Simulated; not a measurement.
**BaSn5 (P6/mmm): cell relaxations under several functionals from a Python script**

A script is to give cell relaxations under several functionals; the system is BaSn5 (P6/mmm).

Computed with the Python package of the program. The levels of theory stand in the script.

## (1) The structure

It takes space group P6/mmm (No. 191, hexagonal). Conventional cell: a = 5.387 Å, b = 5.387 Å, c = 7.313 Å, α = 90.00°, β = 90.00°, γ = 120.00°. Ba (site symmetry 6/mmm) is surrounded by 14 Sn at 3.66 to 3.79 Å. Sn (site symmetry 3m) has 4 Sn at 2.98 to 3.11 Å as nearest neighbours. Around Sn (site symmetry 6/mmm) lie 12 Sn at 3.45 Å and 2 Ba at 3.66 Å.

The script holds or builds the structure itself.

## (2) The script

File basn5_lattice.py:

```python
'''Relaxed cell of BaSn5 under several functionals.'''

import warnings

import dft as az
import numpy as np

ECUT = 600
KMESH = (5, 5, 4)
FILLING = 'methfessel_paxton'
WIDTH_EV = 0.15
FMAX = 0.01

def edges_and_angles(cell):
    cell = np.asarray(cell)
    a, b, c = np.linalg.norm(cell, axis=1)
    cosines = cell[1] @ cell[2] / (b * c), cell[0] @ cell[2] / (a * c), cell[0] @ cell[1] / (a * b)
    return (a, b, c, *np.degrees(np.arccos(cosines)))

warnings.simplefilter('ignore', az.DeckWarning)

vectors = np.array([
    [5.387346, 0.0, 0.0],
    [-2.693673, 4.665579, 0.0],
    [0.0, 0.0, 7.313057],
])
cell = (
    az.Lattice.of(vectors)
    .atom('Ba', (0.0, 0.0, 0.5))
    .atom('Sn', (2 / 3, 1 / 3, 0.795995))
    .atom('Sn', (0.0, 0.0, 0.0))
    .atom('Sn', (2 / 3, 1 / 3, 0.204005))
    .atom('Sn', (1 / 3, 2 / 3, 0.204005))
    .atom('Sn', (1 / 3, 2 / 3, 0.795995))
)

model = (
    cell.calculation()
    .basis(ECUT)  # plane waves up to this kinetic energy
    .kpoints(*KMESH)  # the mesh must be finer for metals
    .occupations(FILLING, width=WIDTH_EV)
    .relax(cell=True, force_tolerance=FMAX)  # relax until the tolerances are met
)

levels = [('lda', 'none'), ('pbesol', 'd3bj'), ('pbesol', 'none')]
print('level            a       b       c    alpha   beta  gamma  V/atom  steps')
for name, dispersion in levels:
    seen = []
    run = model.functional(name, dispersion=dispersion).session().plan()
    out = run.execute(on_event=lambda e: seen.append(e) if e['event'] == 'relax_step' else None)
    cell = out.lattice.cell_ang
    label = name if dispersion == 'none' else f'{name}+{dispersion}'
    print('{:13s} {:7.4f} {:7.4f} {:7.4f} {:6.2f} {:6.2f} {:6.2f}'.format(label, *edges_and_angles(cell)), f'{abs(np.linalg.det(cell)) / len(out.lattice.sites):7.3f} {len(seen):5d}')
```

## (3) The calls as engine input

The engine receives this input (first run):

```yaml
crystal:
  lattice:
    - [5.387346, 0.0, 0.0]
    - [-2.693673, 4.665579, 0.0]
    - [0.0, 0.0, 7.313057]
  atoms:
    - { symbol: Ba, position: [0.0, 0.0, 0.5] }
    - { symbol: Sn, position: [0.6666666666666666, 0.3333333333333333, 0.795995] }
    - { symbol: Sn, position: [0.0, 0.0, 0.0] }
    - { symbol: Sn, position: [0.6666666666666666, 0.3333333333333333, 0.204005] }
    - { symbol: Sn, position: [0.3333333333333333, 0.6666666666666666, 0.204005] }
    - { symbol: Sn, position: [0.3333333333333333, 0.6666666666666666, 0.795995] }
basis:
  ecutwfc: 600.0
kpoints:
  mp_grid:
    grid: [5, 5, 4]
hamiltonian:
  xc: lda
  dispersion: none
scf:
  occupations:
    method: methfessel_paxton
    width: 0.15
relax:
  f_tol: 0.01
  cell: {}
```

## (4) Running it

The run is started by

```sh
$ python basn5_lattice.py
```

The program printed:

```text
level            a       b       c    alpha   beta  gamma  V/atom  steps
lda            5.2480  5.2480  7.0109  90.00  90.00 120.00  27.870     6
pbesol+d3bj    5.2260  5.2260  6.8927  90.00  90.00 120.00  27.171     5
pbesol         5.2950  5.2950  7.1033  90.00  90.00 120.00  28.745     5
```

Wall time 2.9 min (1 thread of Arm Neoverse V2, shared host); peak memory 0.68 GiB.

## (5) What changed from run to run

The engine's inputs for the other runs:

Run 2, against run 1:

```diff
@@ -19,2 +19,2 @@
-  xc: lda
-  dispersion: none
+  xc: pbesol
+  dispersion: d3bj
```

Run 3, against run 1:

```diff
@@ -19 +19 @@
-  xc: lda
+  xc: pbesol
```

A comment line of the script is reworded here; the code is as run.

## (6) The runs side by side

From the records of these 3 runs:

```tsv
run	functional	dispersion	energy (eV/atom)	final volume (Å³/atom)	SCF cycles in all	CPU time (s)
1	lda	none	-5863.2167	27.87	35	62
2	pbesol	d3bj	-5935.9968	27.17	31	55
3	pbesol	none	-5935.5858	28.75	31	54
```

Energies are free energies F = E - TS of the smeared occupations. Totals hang on method, basis and potentials, so only like runs compare.

## (7) How the relaxation of run 1 went

The steps of the relaxation:

```
step  E - E(step 1) (eV/cell)  largest force component (eV/Å)  pressure (GPa)  volume (Å³)
   1                   0.0000                          0.0040           -3.29       183.81
   2                  -0.1823                          0.1715            0.36       167.21
   3                  -0.1895                          0.0454            0.00       166.95
   4                  -0.1902                          0.0076           -0.03       167.27
   5                  -0.1902                          0.0001            0.00       167.22
   6                  -0.1897                          0.0001            0.00       167.22
```

Step 1 is the start. Step 6 repeats the geometry before it on a plane-wave basis chosen anew for that cell, so its energy need not be comparable with the rows above.

|  | before | after | change |
| --- | --- | --- | --- |
| a (Å) | 5.387 | 5.248 | -2.6 % |
| b (Å) | 5.387 | 5.248 | -2.6 % |
| c (Å) | 7.313 | 7.011 | -4.1 % |
| volume (Å³/atom) | 30.64 | 27.87 | -9.0 % |
| shortest distance (Å) | 2.984 | 2.982 | -0.1 % |
| space group (0.01 Å) | P6/mmm | P6/mmm | same |

The run keeps the 24 symmetry operations of the start, so it could not have lowered the symmetry.

## (8) The relaxation of run 3, step by step

Relaxation path:

```
step  E - E(step 1) (eV/cell)  largest force component (eV/Å)  pressure (GPa)  volume (Å³)
   1                   0.0000                          0.0916           -2.02       183.81
   2                  -0.0849                          0.0480            0.00       173.02
   3                  -0.0858                          0.0265           -0.05       172.52
   4                  -0.0860                          0.0020            0.00       172.47
   5                  -0.0859                          0.0020            0.00       172.47
```

Step 1 is the start. Step 5 repeats the geometry before it on a plane-wave basis chosen anew for that cell, so its energy need not be comparable with the rows above.

|  | before | after | change |
| --- | --- | --- | --- |
| a (Å) | 5.387 | 5.295 | -1.7 % |
| b (Å) | 5.387 | 5.295 | -1.7 % |
| c (Å) | 7.313 | 7.103 | -2.9 % |
| volume (Å³/atom) | 30.64 | 28.75 | -6.2 % |
| shortest distance (Å) | 2.984 | 3.007 | +0.8 % |
| space group (0.01 Å) | P6/mmm | P6/mmm | same |

Forces and stress were held to the start's 24 operations: a distortion of lower symmetry was not tested.

## (9) Outcome

```
      quantity                                          value
 runs compared                                              3
relaxed volume  27.17 (pbesol d3bj) to 28.75 Å³/atom (pbesol)
```

**Reading.** From smallest to largest: PBEsol+D3BJ (27.17 Å³ an atom, -11.3 % against the start), LDA (27.87 Å³ an atom, -9.0 % against the start) and PBEsol (28.75 Å³ an atom, -6.2 % against the start). The spread is 5.8 % in volume. In run 1, over 4 moves the cell shrank by 9.0 % in volume, and the space group stayed P6/mmm. In run 3, the volume shrank by 6.2 % over 3 moves, and the space group stayed P6/mmm. Caveats:
- For a metal this k-point mesh is coarse: on a finer one energies can move by several to tens of meV an atom and pressures by half a GPa or more, differences at one mesh by less.
- The structure comes from a database of computed cells and needn't be a stable or known phase.
